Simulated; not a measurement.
# Pa: stress in a strained cell

Aim: deform Pa (xy engineering shear strain of -1.5 %) and compute stress, forces and field gradients with LAPW, PAW and all-electron datasets made for the crystal.

Computed with an electronic-structure code (DFT PBE, scalar-relativistic, unless a step's input says otherwise).

## Step 1: The structure to begin with

Symmetry: I4/mmm, No. 139, tetragonal system. The conventional cell has a = 3.940 Å, b = 3.940 Å, c = 3.244 Å, α = 90.00°, β = 90.00°, γ = 90.00°. Pa (site symmetry 4/mmm) has 10 Pa at 3.22 to 3.24 Å as nearest neighbours.

Structure file:

```
CELL_PARAMETERS angstrom
-1.97000 1.97000 1.62200
1.97000 -1.97000 1.62200
1.97000 1.97000 -1.62200
ATOMIC_POSITIONS crystal
Pa 0.00000 0.00000 0.00000
```

## Step 2: After the deformation

Space group I4/mmm before, Fmmm after.

## Step 3: Full-potential LAPW

File input.yaml:

```yaml
crystal:
  lattice:
    - [-1.984775, 1.984775, 1.622]
    - [1.984775, -1.984775, 1.622]
    - [1.955225, 1.955225, -1.622]
  atoms:
    - { symbol: Pa, position: [0.0, 0.0, 0.0] }
kpoints:
  mp_grid: { grid: [13, 13, 12] }
scf:
  occupations: { method: fermi_dirac, width: 0.05 }
hamiltonian:
  xc: pbe
  pseudopotentials: { kind: all_electron, lapw: { basis_error: 0.0005 } }
output:
  forces: true
  stress: true
  eigenvalues: true
```

Log (excerpt; [...] marks lines left out):

```text
Warning: crystal.symmetry: narrowed to the stabiliser of the k-point mesh — unitary ops 8 → 4; excluded 4 operations that carry a point of the 13×13×12 mesh (shift [0, 0, 0]) off the mesh (the run samples exactly the mesh kpoints.mp_grid names, as under crystal.symmetry.detect: false, and [...]
LAPW: plane waves up to 7.664 Å⁻¹, error target 5.0e-4 eV per atom; small_component_spin mean_spin; Pa in spheres of 1.603 Å, 31 of its electrons in bands, Dirac shells []
band count auto-derived: 25 (N_el = 31.0; filled up to band 16; 20 by the electrons, moments and atoms)
[...]
Pseudopotentials: kind: all_electron
Pseudopotential: Pa, LAPW, valence charge 31, Koelling and Harmon's equation, gaussian nucleus
Functional definition: PBE
[...]
Crystal: 1 atoms, lattice volume = 25.178 Å³
Basis set: ecut = 223.79501764293235 eV, 183 PW (Γ), exchange–correlation at level 2
Bands: 25, of which v1, the nominal top of the filled ones, is band 16 counted from 1 (15 counted from 0)
Symmetry: 4 space group operations
k-points: 553 of 2028
[...]
SCF iter   1: F=—  HF=-739900.790359 eV  |F-HF|=—  |Δ(HF+E_count)|=         —  Δρ=4.00e-2  dr2=3.32e-1  ethr=1.07e-3  ⟨swp⟩=2.2  Hψ=84626  notcnv=0
[...]
the basis was enlarged: its passes take 1.7 MiB over the memory plan, 1 of 1 planned eigensolver slots
[...]
SCF iter  10: F=-739898.555854 eV  HF=-739898.555854 eV  |F-HF|=1.23e-8  |Δ(HF+E_count)|=   1.35e-7  Δρ=6.54e-6  dr2=1.49e-8  ethr=7.55e-10  ⟨swp⟩=2.0  Hψ=39377  notcnv=0
[...]
SCF converged after 10 iterations
Free energy (F): -739898.555854 eV
[...]
E sigma→0 (E₀):  -739898.545093 eV
Entropy (-TS):   -0.021523 eV (-21.523 meV/atom)
Fermi energy:    26.620593 eV
[...]
--- Forces (eV/Å), atoms counted from 1 ---
  atom   1  Pa    -0.00000000     0.00000000     0.00000000
[...]
--- Stress (GPa, compression-positive) ---
       -0.694525       0.411029      -0.009972
        0.411029      -0.694525      -0.009972
       -0.009972      -0.009972      -2.969539
  P = ⅓ Tr σ = -1.4529 GPa (-14.529 kbar)
--- Band table (eV; the first three rows and the last of 553) ---
  k-point 0: bands = ["-264.6260", "-167.3297", "-167.3266", "-167.2779", "-63.4968", "-63.4586", "-63.4441", "-63.4427", "-63.4279", "-15.2773", "9.9423", "10.0743", "10.4644", "21.9893", "26.2401", "26.3047", "26.4829", "27.2104", "28.4297", "28.4749", "29.3748", "29.3790", "29.4572", [...]
[...]
```

Run time: 69 s. Hardware: 1 thread, shared host.

This run gives: pressure -1.45 GPa; no gap.

## Step 4: PAW with frozen cores

Edit input.yaml of step 3 so:

```diff
@@ -13,3 +13,3 @@
   xc: pbe
-  pseudopotentials: { kind: all_electron, lapw: { basis_error: 0.0005 } }
+  pseudopotentials: { kind: paw }
 output:
@@ -18 +18,2 @@
   eigenvalues: true
+  efg: { contact_densities: true }
```

Log (excerpt; [...] marks lines left out):

```text
Warning: crystal.symmetry: narrowed to the stabiliser of the k-point mesh — unitary ops 8 → 4; excluded 4 operations that carry a point of the 13×13×12 mesh (shift [0, 0, 0]) off the mesh (the run samples exactly the mesh kpoints.mp_grid names, as under crystal.symmetry.detect: false, and [...]
band count auto-derived: 16 (N_el = 13.0; filled up to band 7; 11 by the electrons, moments and atoms)
Pa: output.efg is read without spin–orbit coupling, which moves field gradients at and beside such atoms by some per cent and up to a factor of two; PAW files take it under magnetization.noncollinear and magnetization.spin_orbit
[...]
Pseudopotentials: kind: paw
Pseudopotential: Pa, paw, valence charge 13, recommended cutoff 420 eV (normal)
[... 1 set-up line as earlier in the session ...]
[...]
Crystal: 1 atoms, lattice volume = 25.178 Å³
Basis set: ecut = 420 eV, 513 PW (Γ), exchange–correlation on 48×48×48 points (8 copies of the dense FFT grid, shifted against one another)
[...]
SCF iter   6: F=-13647.814689 eV  HF=-13647.814689 eV  |F-HF|=2.18e-9  |Δ(HF+E_count)|=   2.93e-8  Δρ=3.86e-6  dr2=3.21e-9  ethr=4.97e-10  ⟨swp⟩=5.7  Hψ=34590  notcnv=0
[...]
SCF converged after 6 iterations
Free energy (F): -13647.814689 eV
[...]
E sigma→0 (E₀):  -13647.803875 eV
Entropy (-TS):   -0.021629 eV (-21.629 meV/atom)
Fermi energy:    19.876373 eV
[...]
--- Forces (eV/Å), atoms counted from 1 ---
  atom   1  Pa     0.00000000     0.00000000     0.00000000
[...]
--- Stress (GPa, compression-positive) ---
       -0.751209       0.410962      -0.009716
        0.410962      -0.751209      -0.009716
       -0.009721      -0.009721      -3.002284
  P = ⅓ Tr σ = -1.5016 GPa (-15.016 kbar)
--- PAW observables at the nuclei: V_zz in 10²¹ V/m², potentials from the cell's mean, atoms counted from 1 ---
  atom   1  Pa V_zz =   +20.451769   η = 0.4707   by run symmetry: allowed
            electrostatic potential = -20823.083709 V   contact ρ = 33738350.493700 e/Å³
--- Band table (eV; the first three rows and the last of 553) ---
  k-point 0: bands = ["-22.0208", "3.2002", "3.3324", "3.7252", "15.2486", "19.4960", "19.5603", "19.7445", "20.4632", "21.6787", "21.7237", "22.6254", "22.6415", "22.7062", "22.9200", "23.1878"]
[...]
```

Wall time 11 s (1 thread, shared host).

In short: pressure -1.50 GPa; no gap; Vzz Pa 20.5 (10²¹ V/m²).

## Step 5: Datasets made for this crystal

Edit input.yaml of step 4 so:

```diff
@@ -13,3 +13,3 @@
   xc: pbe
-  pseudopotentials: { kind: paw }
+  pseudopotentials: { kind: all_electron, datasets: crystal }
 output:
```

Log (excerpt; [...] marks lines left out):

```text
Warning: crystal.symmetry: narrowed to the stabiliser of the k-point mesh — unitary ops 8 → 4; excluded 4 operations that carry a point of the 13×13×12 mesh (shift [0, 0, 0]) off the mesh (the run samples exactly the mesh kpoints.mp_grid names, as under crystal.symmetry.detect: false, and [...]
band count auto-derived: 18 (N_el = 13.0; filled up to band 7; 11 by the electrons, moments and atoms)
Pa: output.efg is read without spin–orbit coupling, which moves field gradients at and beside such atoms by some per cent and up to a factor of two; PAW files take it under magnetization.noncollinear and magnetization.spin_orbit
[...]
[... 1 set-up line as earlier in the session ...]
Pseudopotential: Pa, paw, valence charge 13, recommended cutoff 300 eV (normal), Koelling and Harmon's equation, gaussian nucleus
[... 1 set-up line as earlier in the session ...]
[...]
Crystal: 1 atoms, lattice volume = 25.178 Å³
Basis set: ecut = 300 eV, 305 PW (Γ), exchange–correlation on 40×40×40 points (8 copies of the dense FFT grid, shifted against one another)
[...]
Past the cutoffs: a stress includes 0.0005 GPa for waves and charges beyond them, in addition to the slope of what the spheres take
In the spheres:  the bands' charges fall short by 1.0e-6 e at most (sound up to 1e-3)
Fermi energy:    26.620575 eV
[...]
  The terms above E_closure are by the made datasets' own strengths, without shells solved beside the bands.
--- Forces (eV/Å), atoms counted from 1 ---
  atom   1  Pa     0.00000000     0.00000000    -0.00000000
[...]
--- Stress (GPa, compression-positive) ---
       -0.694383       0.411798      -0.010043
        0.411798      -0.694383      -0.010043
       -0.010043      -0.010043      -2.971470
  P = ⅓ Tr σ = -1.4534 GPa (-14.534 kbar)
--- PAW observables at the nuclei: V_zz in 10²¹ V/m², potentials from the cell's mean, atoms counted from 1 ---
  atom   1  Pa V_zz =   +19.773595   η = 0.4821   by run symmetry: allowed
            electrostatic potential = -20823.349491 V   contact ρ = 33707502.067300 e/Å³
--- Band table (eV; the first three rows and the last of 553) ---
  k-point 0: bands = ["-15.2773", "9.9423", "10.0743", "10.4643", "21.9893", "26.2401", "26.3046", "26.4829", "27.2104", "28.4298", "28.4749", "29.3747", "29.3789", "29.4572", "29.6574", "29.9253"]
[...]
```

Run time: 41 s. Hardware: 1 thread, shared host.

This run gives: pressure -1.45 GPa; no gap; Vzz Pa 19.8 (10²¹ V/m²).

## Step 6: Stress and forces compared

Stress (GPa, compression positive):

```
          method     xx     yy     zz     yz     xz    xy
            LAPW  -0.69  -0.69  -2.97  -0.01  -0.01  0.41
             PAW  -0.75  -0.75  -3.00  -0.01  -0.01  0.41
crystal datasets  -0.69  -0.69  -2.97  -0.01  -0.01  0.41
```

| method | pressure (GPa) | Vzz Pa (10²¹ V/m²) | SCF cycles, all passes | time |
| --- | --- | --- | --- | --- |
| LAPW | -1.45 | – | 10 | 69 s |
| PAW | -1.50 | 20.45 | 6 | 11 s |
| crystal datasets | -1.45 | 19.77 | 10 | 41 s |

## Step 7: Results

| quantity | value |
| --- | --- |
| pressure | LAPW -1.45, PAW -1.50, crystal datasets -1.45 GPa |
| largest shear or deviatoric stress (LAPW) | 1.52 GPa |

In words: The largest part of the stress beyond the pressure is 1.52 GPa in size, in the zz component. No run of the undeformed cell stands beside it, so the pressure holds what the given cell had before the change. PAW: stress within 0.06 GPa of LAPW. Crystal datasets: stress within 0.01 GPa of LAPW. Spin-orbit coupling is left out, though the cell holds Pa; in elements this heavy it can shift bands and gaps by tenths of an eV. The 5f states are treated without spin polarisation or U, which may not suit them. The k mesh doesn't keep the crystal's whole symmetry, which leaves small spurious terms.
